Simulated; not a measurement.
# LaRuPO (P4/nmm): from the first guess to the electronic structure

Task: find the zero-pressure cell of LaRuPO (P4/nmm) and describe its electrons.

Program: an electronic-structure code. Level of theory: DFT PBE, scalar-relativistic, plane waves, PAW. These are calculated values, not measurements.

**Measured values to compare with.**

From “CeRuPO: A rare example of a Ferromagnetic Kondo lattice”, 2007, arxiv:0704.2170, for a powder of LaRuPO: lattice constant a 4.048 ± 0.002 Å; lattice constant c 8.41 ± 0.004 Å.

The runs below are set against these values where they give the same quantity.

## Step 1: The system as given

Symmetry: P4/nmm, No. 129, tetragonal system. Conventional cell: a = 4.048 Å, b = 4.048 Å, c = 8.410 Å, α = 90.00°, β = 90.00°, γ = 90.00°. La (site symmetry 4mm) is surrounded by 4 O at 2.39 Å. P (site symmetry 4mm) is surrounded by 4 Ru at 2.37 Å. Around Ru (site symmetry -4m2) lie 4 P at 2.37 Å. O (site symmetry -4m2) is surrounded by 4 La at 2.39 Å.

Coordinates:

```
CELL_PARAMETERS angstrom
4.04800 0.00000 0.00000
0.00000 4.04800 0.00000
0.00000 0.00000 8.41000
ATOMIC_POSITIONS crystal
La 0.00000 0.50000 0.84906
La 0.50000 0.00000 0.15094
P 0.50000 0.00000 0.64705
P 0.00000 0.50000 0.35295
Ru 0.00000 0.00000 0.50000
Ru 0.50000 0.50000 0.50000
O 0.50000 0.50000 0.00000
O 0.00000 0.00000 0.00000
```

## Step 2: Relaxing cell and atoms

File input.yaml:

```yaml
crystal:
  lattice:
    - [4.048, 0.0, 0.0]
    - [0.0, 4.048, 0.0]
    - [0.0, 0.0, 8.41]
  atoms:
    - { symbol: La, position: [0.0, 0.5, 0.849063] }
    - { symbol: La, position: [0.5, 0.0, 0.150937] }
    - { symbol: P, position: [0.5, 0.0, 0.64705] }
    - { symbol: P, position: [0.0, 0.5, 0.35295] }
    - { symbol: Ru, position: [0.0, 0.0, 0.5] }
    - { symbol: Ru, position: [0.5, 0.5, 0.5] }
    - { symbol: O, position: [0.5, 0.5, 0.0] }
    - { symbol: O, position: [0.0, 0.0, 0.0] }
basis:
  ecutwfc: 420
  ecutrho_ratio: 4
kpoints:
  mp_grid: { grid: [8, 8, 4] }
hamiltonian:
  xc: pbe
scf:
  occupations: { method: gaussian, width: 0.05 }
output:
  forces: true
  stress: true
  eigenvalues: true
relax:
  f_tol: 0.01
  max_steps: 60
  cell: { stress_tol: 0.04 }
```

The run is started by

```sh
dft run input.yaml --threads 2 --pin off --max-ram 5120MiB --backend cpu --events-out ev --progress --plain --runs-dir out
```

The program printed:

```text
Warning: RAYON_NUM_THREADS=2 ignored (pool sized by the plan → 2); use --threads N
Engine: dft, aarch64-unknown-linux-gnu
Pseudopotentials: kind: paw
Pseudopotential: La, paw, valence charge 11, recommended cutoff 420 eV (normal), La.paw
Pseudopotential: P, paw, valence charge 5, recommended cutoff 420 eV (normal), P.paw
Pseudopotential: Ru, paw, valence charge 16, recommended cutoff 420 eV (normal), Ru.paw
Pseudopotential: O, paw, valence charge 6, recommended cutoff 420 eV (normal), O.paw
Functional definition: PBE
  parameter kappa = 0.804
  parameter beta = 0.06672455060314922
  exchange = pbe_x(kappa = kappa, mu = beta*pi^2/3)
  correlation = pbe_c(beta = beta)
Crystal: 8 atoms, lattice volume = 137.809 Å³
Basis set: ecut = 420 eV, 2701 PW (Γ), exchange–correlation on 60×60×120 points (8 copies of the dense FFT grid, shifted against one another)
Bands: 46, of which v1, the nominal top of the filled ones, is band 38 counted from 1 (37 counted from 0)
Symmetry: 16 space group operations
Space group: P4/nmm (ITA 129), of the structure as read, at distance tolerance 5.2e-5 Å
k-points: 45 of 256
Non-local potential: La, projectors of the file, l = 0: 3, l = 1: 2, l = 2: 2, l = 3: 3
Non-local potential: P, projectors of the file, l = 0: 2, l = 1: 2, l = 2: 2
Non-local potential: Ru, projectors of the file, l = 0: 3, l = 1: 2, l = 2: 2, l = 3: 1
Non-local potential: O, projectors of the file, l = 0: 2, l = 1: 2, l = 2: 1
PAW form: soft (Blöchl's): semilocal exchange-correlation on the pseudo side does not see the compensation charge
PAW one-centre angular grid: La, 590 points (default); XC on 64 Gauss nodes
PAW one-centre angular grid: P, 110 points (default); XC on 64 Gauss nodes
PAW one-centre angular grid: Ru, 590 points (default); XC on 64 Gauss nodes
PAW one-centre angular grid: O, 110 points (default); XC on 64 Gauss nodes
Initial density: superposition of atomic densities (neutral atoms: chi_scale 0, normalization atom), corrected by the library's trained network
Initial wavefunctions: pseudopotential atomic-orbital guess
Functional: x = pbe(κ = 0.804, μ = 0.2195149727645171), c = pbe(β = 0.06672455060314922)
SCF iter   1: F=—  HF=-26915.190240 eV  |F-HF|=—  |Δ(HF+E_count)|=         —  Δρ=3.26e-3  dr2=1.36e-2  ethr=1.77e-3  ⟨swp⟩=7.5  Hψ=8863  notcnv=0  defer=11
preconditioner: auto → Kerker (q_TF=auto, 2.471 Å⁻¹)  [metal: Δε(μ)=0.016 eV  Ē_g=9.516 eV  σ=0.050 eV  W_gap=0.17  n_scr=38 (ndim 8)  ℏωp=23.7 eV  f_vac=0.000  D(μ)=3.29/eV (n_scr^D=16)]
SCF iter   2: F=—  HF=-26915.190778 eV  |F-HF|=—  |Δ(HF+E_count)|=   5.37e-4  Δρ=1.73e-3  dr2=5.08e-3  ethr=1.80e-5  ⟨swp⟩=2.1  Hψ=4122  notcnv=0  defer=76
SCF iter   3: F=—  HF=-26915.191074 eV  |F-HF|=—  |Δ(HF+E_count)|=   2.96e-4  Δρ=6.93e-4  dr2=1.64e-3  ethr=6.69e-6  ⟨swp⟩=2.0  Hψ=2561  notcnv=0  defer=76
SCF iter   4: F=—  HF=-26915.190886 eV  |F-HF|=—  |Δ(HF+E_count)|=   1.88e-4  Δρ=2.81e-4  dr2=5.69e-4  ethr=2.15e-6  ⟨swp⟩=2.0  Hψ=2260  notcnv=0  defer=76
SCF iter   5: F=—  HF=-26915.190790 eV  |F-HF|=—  |Δ(HF+E_count)|=   9.66e-5  Δρ=2.10e-4  dr2=1.14e-4  ethr=7.49e-7  ⟨swp⟩=2.0  Hψ=2716  notcnv=0  defer=76
SCF iter   6: F=—  HF=-26915.190776 eV  |F-HF|=—  |Δ(HF+E_count)|=   1.32e-5  Δρ=8.33e-5  dr2=2.02e-5  ethr=1.50e-7  ⟨swp⟩=2.2  Hψ=2416  notcnv=0  defer=76
SCF iter   7: F=—  HF=-26915.190730 eV  |F-HF|=—  |Δ(HF+E_count)|=   4.66e-5  Δρ=2.58e-5  dr2=1.59e-6  ethr=2.66e-8  ⟨swp⟩=2.0  Hψ=3118  notcnv=0  defer=76
SCF iter   8: F=-26915.190730 eV  HF=-26915.190730 eV  |F-HF|=1.61e-8  |Δ(HF+E_count)|=   1.59e-7  Δρ=6.84e-6  dr2=7.20e-8  ethr=1.32e-10  ⟨swp⟩=15.4  Hψ=13308  notcnv=0
SCF 1 converged in 8 iterations: F = -26915.190730 eV  dr2 = 7.20e-8
relax step   1: F+E_penalty+E_count = -26915.19073012 eV  Δ(F+E_penalty+E_count) = +0.000e0 eV  max|allowed force component| = 1.094e0 eV/Å  Δτ_max = 0.0000 Å  P = -1.015 GPa  Ω = 137.809 Å³  (8 SCF iters, dr2 threshold 1.00e-7 eV, accepted)
Crystal: 8 atoms, lattice volume = 147.220 Å³
Basis set: ecut = 420 eV, 2869 PW (Γ), exchange–correlation on 60×60×120 points (8 copies of the dense FFT grid, shifted against one another)
Initial density: handed on by an earlier stage of this run
Initial wavefunctions: those handed on with the density
iter 1 solved again at ethr=9.23e-4 eV; its pass at ethr=3.10e-3 eV (dr2=7.01e-1 eV) is discarded
SCF iter   1: F=—  HF=-26915.102629 eV  |F-HF|=—  |Δ(HF+E_count)|=         —  Δρ=1.83e-2  dr2=7.04e-1  ethr=9.23e-4  ⟨swp⟩=1.7  Hψ=14301  notcnv=0
preconditioner: auto → Kerker (q_TF=auto, 2.444 Å⁻¹)  [metal: Δε(μ)=0.007 eV  Ē_g=9.693 eV  σ=0.050 eV  W_gap=0.08  n_scr=38 (ndim 8)  ℏωp=22.9 eV  f_vac=0.000  D(μ)=3.95/eV (n_scr^D=30)]
SCF iter   2: F=—  HF=-26914.998282 eV  |F-HF|=—  |Δ(HF+E_count)|=   1.04e-1  Δρ=7.79e-3  dr2=1.40e-1  ethr=9.23e-4  ⟨swp⟩=3.1  Hψ=3309  notcnv=0
SCF iter   3: F=—  HF=-26914.971688 eV  |F-HF|=—  |Δ(HF+E_count)|=   2.66e-2  Δρ=3.27e-3  dr2=3.54e-2  ethr=1.85e-4  ⟨swp⟩=4.4  Hψ=4149  notcnv=0  defer=8
SCF iter   4: F=—  HF=-26914.964327 eV  |F-HF|=—  |Δ(HF+E_count)|=   7.36e-3  Δρ=1.23e-3  dr2=6.51e-3  ethr=4.66e-5  ⟨swp⟩=2.6  Hψ=3734  notcnv=0  defer=10
SCF iter   5: F=—  HF=-26914.963267 eV  |F-HF|=—  |Δ(HF+E_count)|=   1.06e-3  Δρ=5.36e-4  dr2=2.59e-3  ethr=8.57e-6  ⟨swp⟩=2.4  Hψ=3534  notcnv=0  defer=19
SCF iter   6: F=—  HF=-26914.962962 eV  |F-HF|=—  |Δ(HF+E_count)|=   3.05e-4  Δρ=1.93e-4  dr2=3.72e-4  ethr=3.40e-6  ⟨swp⟩=2.2  Hψ=2817  notcnv=0  defer=19
SCF iter   7: F=—  HF=-26914.962877 eV  |F-HF|=—  |Δ(HF+E_count)|=   8.49e-5  Δρ=7.41e-5  dr2=2.86e-5  ethr=4.90e-7  ⟨swp⟩=2.1  Hψ=3216  notcnv=0  defer=22
SCF iter   8: F=—  HF=-26914.962876 eV  |F-HF|=—  |Δ(HF+E_count)|=   1.16e-6  Δρ=2.37e-5  dr2=1.40e-6  ethr=3.76e-8  ⟨swp⟩=2.1  Hψ=2788  notcnv=0  defer=22
SCF iter   9: F=-26914.962876 eV  HF=-26914.962876 eV  |F-HF|=1.53e-8  |Δ(HF+E_count)|=   1.55e-7  Δρ=5.93e-6  dr2=9.48e-8  ethr=1.05e-9  ⟨swp⟩=15.8  Hψ=12910  notcnv=0
SCF 2 converged in 9 iterations: F = -26914.962876 eV  dr2 = 9.48e-8
relax step   2: F+E_penalty+E_count = -26914.96287629 eV  Δ(F+E_penalty+E_count) = +2.279e-1 eV  max|allowed force component| = 2.198e0 eV/Å  Δτ_max = 0.1947 Å  P = -0.889 GPa  Ω = 147.220 Å³  energy of the carried Pulay correction = -1.061e-2 eV  (9 SCF iters, dr2 threshold 8.00e-7 eV, rejected (line search))
Crystal: 8 atoms, lattice volume = 140.400 Å³
Basis set: ecut = 420 eV, 2765 PW (Γ), exchange–correlation on 60×60×120 points (8 copies of the dense FFT grid, shifted against one another)
iter 1 solved again at ethr=3.37e-4 eV; its pass at ethr=3.10e-3 eV (dr2=2.56e-1 eV) is discarded
SCF iter   1: F=—  HF=-26915.383712 eV  |F-HF|=—  |Δ(HF+E_count)|=         —  Δρ=1.20e-2  dr2=2.66e-1  ethr=3.37e-4  ⟨swp⟩=3.0  Hψ=13950  notcnv=0
preconditioner: auto → Kerker (q_TF=auto, 2.463 Å⁻¹)  [metal: Δε(μ)=0.048 eV  Ē_g=9.578 eV  σ=0.050 eV  W_gap=0.42  n_scr=38 (ndim 8)  ℏωp=23.5 eV  f_vac=0.000  D(μ)=3.53/eV (n_scr^D=16)]
SCF iter   2: F=—  HF=-26915.340760 eV  |F-HF|=—  |Δ(HF+E_count)|=   4.30e-2  Δρ=5.14e-3  dr2=5.33e-2  ethr=3.37e-4  ⟨swp⟩=3.5  Hψ=3348  notcnv=0
SCF iter   3: F=—  HF=-26915.329438 eV  |F-HF|=—  |Δ(HF+E_count)|=   1.13e-2  Δρ=2.10e-3  dr2=1.37e-2  ethr=7.01e-5  ⟨swp⟩=4.1  Hψ=3942  notcnv=0  defer=1
SCF iter   4: F=—  HF=-26915.326645 eV  |F-HF|=—  |Δ(HF+E_count)|=   2.79e-3  Δρ=7.03e-4  dr2=2.55e-3  ethr=1.81e-5  ⟨swp⟩=2.2  Hψ=3267  notcnv=0  defer=5
SCF iter   5: F=—  HF=-26915.326214 eV  |F-HF|=—  |Δ(HF+E_count)|=   4.31e-4  Δρ=3.17e-4  dr2=9.34e-4  ethr=3.36e-6  ⟨swp⟩=2.5  Hψ=3188  notcnv=0  defer=5
SCF iter   6: F=—  HF=-26915.326094 eV  |F-HF|=—  |Δ(HF+E_count)|=   1.21e-4  Δρ=1.29e-4  dr2=1.84e-4  ethr=1.23e-6  ⟨swp⟩=2.2  Hψ=2795  notcnv=0  defer=5
SCF iter   7: F=—  HF=-26915.326068 eV  |F-HF|=—  |Δ(HF+E_count)|=   2.56e-5  Δρ=5.29e-5  dr2=1.07e-5  ethr=2.42e-7  ⟨swp⟩=2.0  Hψ=3146  notcnv=0  defer=5
SCF iter   8: F=—  HF=-26915.325996 eV  |F-HF|=—  |Δ(HF+E_count)|=   7.20e-5  Δρ=1.51e-5  dr2=7.19e-7  ethr=1.41e-8  ⟨swp⟩=2.2  Hψ=3592  notcnv=0  defer=7
SCF iter   9: F=—  HF=-26915.325995 eV  |F-HF|=—  |Δ(HF+E_count)|=   9.47e-7  Δρ=4.78e-6  dr2=5.04e-8  ethr=9.47e-10  ⟨swp⟩=2.2  Hψ=2815  notcnv=0  defer=7
SCF iter  10: F=—  HF=-26915.325995 eV  |F-HF|=—  |Δ(HF+E_count)|=   2.83e-8  Δρ=1.71e-6  dr2=4.81e-9  ethr=6.64e-11  ⟨swp⟩=2.1  Hψ=3188  notcnv=0  defer=7
SCF iter  11: F=—  HF=-26915.325995 eV  |F-HF|=—  |Δ(HF+E_count)|=   3.83e-9  Δρ=6.50e-7  dr2=1.04e-9  ethr=6.33e-12  ⟨swp⟩=2.3  Hψ=3344  notcnv=0  defer=7
SCF iter  12: F=-26915.325995 eV  HF=-26915.325995 eV  |F-HF|=1.82e-11  |Δ(HF+E_count)|=  2.18e-10  Δρ=1.54e-7  dr2=3.80e-11  ethr=1.00e-12  ⟨swp⟩=12.0  Hψ=12889  notcnv=0
the search or the solves at the SCF's close seem to have found levels that the self-consistency loop had missed (the run counts 1). By its estimate they hold under 1e-12 electrons; where the run keeps them, the occupations were computed again with them
SCF 3 converged in 12 iterations: F = -26915.325995 eV  dr2 = 3.80e-11
relax step   3: F+E_penalty+E_count = -26915.32599519 eV  Δ(F+E_penalty+E_count) = -1.353e-1 eV  max|allowed force component| = 3.074e-1 eV/Å  Δτ_max = 0.0715 Å  P = -0.113 GPa  Ω = 140.400 Å³  energy of the carried Pulay correction = -2.991e-3 eV  (12 SCF iters, accepted)
[... 11 lines left out ...]
relax step   4: F+E_penalty+E_count = -26915.33204612 eV  Δ(F+E_penalty+E_count) = -6.051e-3 eV  max|allowed force component| = 2.071e-1 eV/Å  Δτ_max = 0.0100 Å  P = +0.455 GPa  Ω = 140.060 Å³  energy of the carried Pulay correction = -2.603e-3 eV  (6 SCF iters, dr2 threshold 8.00e-7 eV, accepted)
[... 11 lines left out ...]
relax step   5: F+E_penalty+E_count = -26915.33575819 eV  Δ(F+E_penalty+E_count) = -3.712e-3 eV  max|allowed force component| = 3.212e-2 eV/Å  Δτ_max = 0.0166 Å  P = -0.265 GPa  Ω = 140.811 Å³  energy of the carried Pulay correction = -3.462e-3 eV  (7 SCF iters, dr2 threshold 8.00e-7 eV, accepted)
[... 10 lines left out ...]
relax step   6: F+E_penalty+E_count = -26915.33651993 eV  Δ(F+E_penalty+E_count) = -7.617e-4 eV  max|allowed force component| = 5.378e-3 eV/Å  Δτ_max = 0.0034 Å  P = +0.007 GPa  Ω = 140.490 Å³  energy of the carried Pulay correction = -3.094e-3 eV  (6 SCF iters, dr2 threshold 2.47e-7 eV, accepted)
[... 11 lines left out ...]
relax step   7: F+E_penalty+E_count = -26915.33999303 eV  Δ(F+E_penalty+E_count) = -3.473e-3 eV  max|allowed force component| = 5.192e-3 eV/Å  Δτ_max = 0.0000 Å  P = +0.047 GPa  Ω = 140.490 Å³  stress off target by 8.30e-2 GPa  SCF on the basis re-selected at this cell (its energy is not comparable with the rows above)  (7 SCF iters)
[... 11 lines left out ...]
relax step   8: F+E_penalty+E_count = -26915.33994035 eV  Δ(F+E_penalty+E_count) = +5.268e-5 eV  max|allowed force component| = 9.783e-4 eV/Å  Δτ_max = 0.0002 Å  P = +0.002 GPa  Ω = 140.559 Å³  energy of the carried Pulay correction = -7.530e-5 eV  (6 SCF iters, dr2 threshold 1.72e-8 eV, accepted)
iter 1 solved again at ethr=4.10e-7 eV; its pass at ethr=3.10e-3 eV (dr2=3.11e-4 eV) is discarded
SCF iter   1: F=—  HF=-26915.340095 eV  |F-HF|=—  |Δ(HF+E_count)|=         —  Δρ=2.47e-5  dr2=2.51e-8  ethr=4.10e-7  ⟨swp⟩=4.0  Hψ=15141  notcnv=0
eigensolver tolerance schedule: the retry pair's looser diagonalisation over-reported the residual by 12393.00 of it (diagonalisation noise at an unbounded share of the residual, at the tolerance the schedule requests for it); recorded, not acted on — ethr = c·dr2/N_el stays at c = 1.0e-1
SCF iter   2: F=—  HF=-26915.340032 eV  |F-HF|=—  |Δ(HF+E_count)|=   6.28e-5  Δρ=1.26e-5  dr2=1.11e-8  ethr=3.30e-11  ⟨swp⟩=3.9  Hψ=5511  notcnv=0
SCF iter   3: F=—  HF=-26915.340034 eV  |F-HF|=—  |Δ(HF+E_count)|=   2.06e-6  Δρ=1.88e-6  dr2=3.27e-9  ethr=1.47e-11  ⟨swp⟩=2.0  Hψ=2781  notcnv=0
SCF iter   4: F=—  HF=-26915.340034 eV  |F-HF|=—  |Δ(HF+E_count)|=   2.40e-8  Δρ=4.99e-7  dr2=1.55e-9  ethr=4.31e-12  ⟨swp⟩=2.0  Hψ=3083  notcnv=0
SCF iter   5: F=—  HF=-26915.340034 eV  |F-HF|=—  |Δ(HF+E_count)|=   1.32e-9  Δρ=2.69e-7  dr2=5.46e-10  ethr=2.04e-12  ⟨swp⟩=1.6  Hψ=2102  notcnv=0
SCF iter   6: F=-26915.340034 eV  HF=-26915.340034 eV  |F-HF|=2.55e-11  |Δ(HF+E_count)|=  3.64e-11  Δρ=2.04e-7  dr2=4.18e-11  ethr=1.00e-12  ⟨swp⟩=9.4  Hψ=10473  notcnv=0
SCF 9 converged in 6 iterations: F = -26915.340034 eV  dr2 = 4.18e-11
relax step   9: F+E_penalty+E_count = -26915.34003399 eV  Δ(F+E_penalty+E_count) = -9.364e-5 eV  max|allowed force component| = 9.136e-4 eV/Å  Δτ_max = 0.0000 Å  P = +0.003 GPa  Ω = 140.559 Å³  stress off target by 2.83e-3 GPa  SCF on the basis re-selected at this cell (its energy is not comparable with the rows above)  (6 SCF iters)
basis re-selected at this cell: Δ(F+E_penalty+E_count) = -9.364e-5 eV, ΔP = +0.000 GPa vs the last step (what re-selecting the basis moved, of the pressure what is left beyond the Pulay correction that the steps carried, after the strain that the cell walked since its last selection, with what the two solves' SCF thresholds leave and, on support functions, any second-order correction that the steps lacked; it is no measure of the basis error at this ecutwfc). This SCF's stress stands 2.83e-3 GPa from its target on what of the cell is left free (relax.cell.stress_tol is 4.00e-2 GPa) and its largest allowed force component is 9.14e-4 eV/Å (relax.f_tol is 1.00e-2 eV/Å): within both
SCF converged after 6 iterations
Free energy (F): -26915.340034 eV
Harris-Foulkes:  -26915.340034 eV  (|F-HF|=2.55e-11)
Internal energy: -26915.336378 eV  (E = F + TS)
E sigma→0 (E₀):  -26915.338206 eV
Entropy (-TS):   -0.003656 eV (-0.457 meV/atom)
Fermi energy:    12.921222 eV
--- Per-component energies (eV) ---
  E_band       = -356.127770
  E_kinetic    = 1915.387445
  E_local      = -6208.514327  (includes V_loc(G=0)·N_el)
  E_nonlocal   = 1044.033415
  E_hartree    = 2321.920079
  E_xc         = -935.123576
  E_vxc        = -1089.718412  (∫ρ·V_xc dr)
  E_paw        = -19212.172224  (= ΣΔE_a)
  E_vpaw       = -661.160462  (= ΣTr[D̂ρ^β])
  E_aug_tail   = 0.004491  (compensation charges beyond the density's cutoff)
  E_ewald      = -5840.871681
  E_smearing   = -0.003656  (= −TS)
  E_closure    = 0.000000  (closes the sum)
  Σ components = -26915.340034   (vs F -26915.340034, Δ=0.00e0)
--- Forces (eV/Å), atoms counted from 1 ---
  atom   1  La    -0.00000000     0.00000000    -0.00091362
  atom   2  La     0.00000000     0.00000000     0.00091362
  atom   3  P      0.00000000     0.00000000     0.00004010
  atom   4  P     -0.00000000     0.00000000    -0.00004010
  atom   5  Ru     0.00000000     0.00000000    -0.00000000
  atom   6  Ru    -0.00000000     0.00000000     0.00000000
  atom   7  O     -0.00000000     0.00000000     0.00000000
  atom   8  O      0.00000000     0.00000000    -0.00000000
  max |Σ_I F_I| component: 0.00e0 eV/Å
--- Stress (GPa, compression-positive) ---
        0.002832      -0.000000       0.000000
       -0.000000       0.002832      -0.000000
        0.000000      -0.000000       0.002436
  P = ⅓ Tr σ = 0.0027 GPa (0.027 kbar)
--- Band table (eV; the first three rows and the last of 45) ---
  k-point 0: bands = ["-59.3904", "-59.3373", "-29.6581", "-29.6581", "-29.3833", "-29.3833", "-29.2787", "-29.2093", "-19.0511", "-18.8392", "-6.2144", "-4.9254", "-2.9169", "-2.9169", "-2.5295", "-2.4480", "-2.4480", "-1.2946", "1.3118", "2.2017", "7.4766", "7.9296", "8.1206", "8.1206", "8.4935", "8.7136", "8.7136", "8.8049", "8.8674", "9.8997", "9.8997", "10.1305", "10.1305", "11.6821", "12.7085", "12.8631", "13.2637", "13.2637", "14.3753", "14.4307", "15.2618", "15.4935", "15.6882", "15.9000", "15.9000", "15.9395"]
  k-point 1: bands = ["-59.3904", "-59.3373", "-29.6581", "-29.6581", "-29.3833", "-29.3833", "-29.2787", "-29.2093", "-19.0509", "-18.8394", "-6.2133", "-4.9254", "-2.9174", "-2.9174", "-2.5507", "-2.4474", "-2.4474", "-1.2600", "1.2875", "2.2132", "7.4386", "7.8972", "8.0721", "8.0721", "8.4817", "8.8050", "8.8158", "8.8158", "8.9424", "9.7546", "9.7546", "10.2268", "10.2268", "11.7579", "12.7063", "12.9338", "13.2607", "13.2607", "14.2590", "14.3753", "14.9812", "15.6413", "15.6857", "15.7962", "15.7962", "15.9829"]
  k-point 2: bands = ["-59.3904", "-59.3373", "-29.6581", "-29.6581", "-29.3833", "-29.3833", "-29.2787", "-29.2093", "-19.0507", "-18.8396", "-6.2121", "-4.9254", "-2.9179", "-2.9179", "-2.5711", "-2.4468", "-2.4468", "-1.2260", "1.2633", "2.2243", "7.4000", "7.8725", "8.0322", "8.0322", "8.4700", "8.8050", "8.9233", "8.9233", "9.0105", "9.6330", "9.6330", "10.2855", "10.2855", "11.8390", "12.7035", "13.0158", "13.2581", "13.2581", "14.1010", "14.3753", "14.7806", "15.6834", "15.7072", "15.7207", "15.7207", "16.0248"]
  k-point 44: bands = ["-59.3637", "-59.3637", "-29.7014", "-29.7014", "-29.3537", "-29.3537", "-29.2424", "-29.2424", "-18.8505", "-18.8505", "-6.5879", "-6.5879", "-2.8467", "-2.8467", "-2.8281", "-2.8281", "-0.8027", "-0.8027", "2.5210", "2.5210", "7.0920", "7.0920", "8.4997", "8.4997", "9.1832", "9.1832", "9.8729", "9.8729", "10.1601", "10.1601", "10.3905", "10.3905", "10.4943", "10.4943", "11.0243", "11.0243", "12.2155", "12.2155", "12.2743", "12.2743", "14.5984", "14.5984", "15.7227", "15.7227", "15.8272", "15.8272"]
--- Relaxed structure (7 steps of the walk, 6 accepted, 2 SCFs on fresh bases) ---
  F+E_penalty+E_count = -26915.34003399 eV   max|allowed force component| = 9.136e-4 eV/Å   (the final SCF, on the basis selected at the relaxed cell)
  cell:  # Å, volume = 140.5589 Å³
    - [4.064033447181379, 1.8395147887522116e-34, 0.0]
    - [1.8395147887522116e-34, 4.064033447181379, 0.0]
    - [0.0, 0.0, 8.510281780110546]
  atoms:
    - { symbol: La, position: [2.9289788093216205e-34, 0.49999999999999994, 0.8553813809989799] }
    - { symbol: La, position: [0.49999999999999994, -3.7913177481066664e-35, 0.14461861900102044] }
    - { symbol: P, position: [0.49999999999999994, 9.66414327948758e-36, 0.6357980828810174] }
    - { symbol: P, position: [-3.6575065334676074e-34, 0.49999999999999994, 0.3642019171189828] }
    - { symbol: Ru, position: [-2.2004510851756336e-34, 1.709809964832418e-35, 0.5000000000000001] }
    - { symbol: Ru, position: [0.49999999999999994, 0.49999999999999994, 0.5000000000000001] }
    - { symbol: O, position: [0.49999999999999994, 0.49999999999999994, 2.320527836473136e-19] }
    - { symbol: O, position: [1.7692816157831108e-34, -4.683392512367058e-35, 2.320527836473138e-19] }
```

Wall time 2.3 min (2 threads of Arm Neoverse V1, shared host); peak memory 0.59 GiB.

The steps of the relaxation:

```csv
step,energy from step 1 (meV/atom),largest force component (eV/Å),pressure (GPa),volume (Å³/atom)
1,0.0,1.094,-1.01,17.226
2,28.5,2.198,-0.89,18.402
3,-16.9,0.307,-0.11,17.550
4,-17.7,0.207,0.45,17.508
5,-18.1,0.032,-0.26,17.601
6,-18.2,0.005,0.01,17.561
7,-18.7,0.005,0.05,17.561
8,-18.7,0.001,0.00,17.570
9,-18.7,0.001,0.00,17.570
```

Step 1 is the start. Step 2 was tried and not accepted. Step 7 repeats a cell on a basis chosen anew, so the energy can jump there without a move. Step 9 repeats the geometry before it on a plane-wave basis chosen anew for the final cell, which leaves the energy as it was. The run keeps the 16 symmetry operations that it found, so it can't reach a distortion that breaks them.

In short: volume 17.570 Å³/atom, pressure 0.00 GPa, a metal on this mesh.

## Step 3: The cell, before and after

How the cell compares, before and after:

| cell as typed | before | after | change |
| --- | --- | --- | --- |
| a (Å) | 4.048 | 4.064 | +0.4 % |
| b (Å) | 4.048 | 4.064 | +0.4 % |
| c (Å) | 8.410 | 8.510 | +1.2 % |
| volume (Å³/atom) | 17.226 | 17.570 | +2.0 % |
| shortest distance (Å) | 2.372 | 2.338 | -1.4 % |
| space group | P4/nmm | P4/nmm | same |

(Part 1 of 2 ends here.)
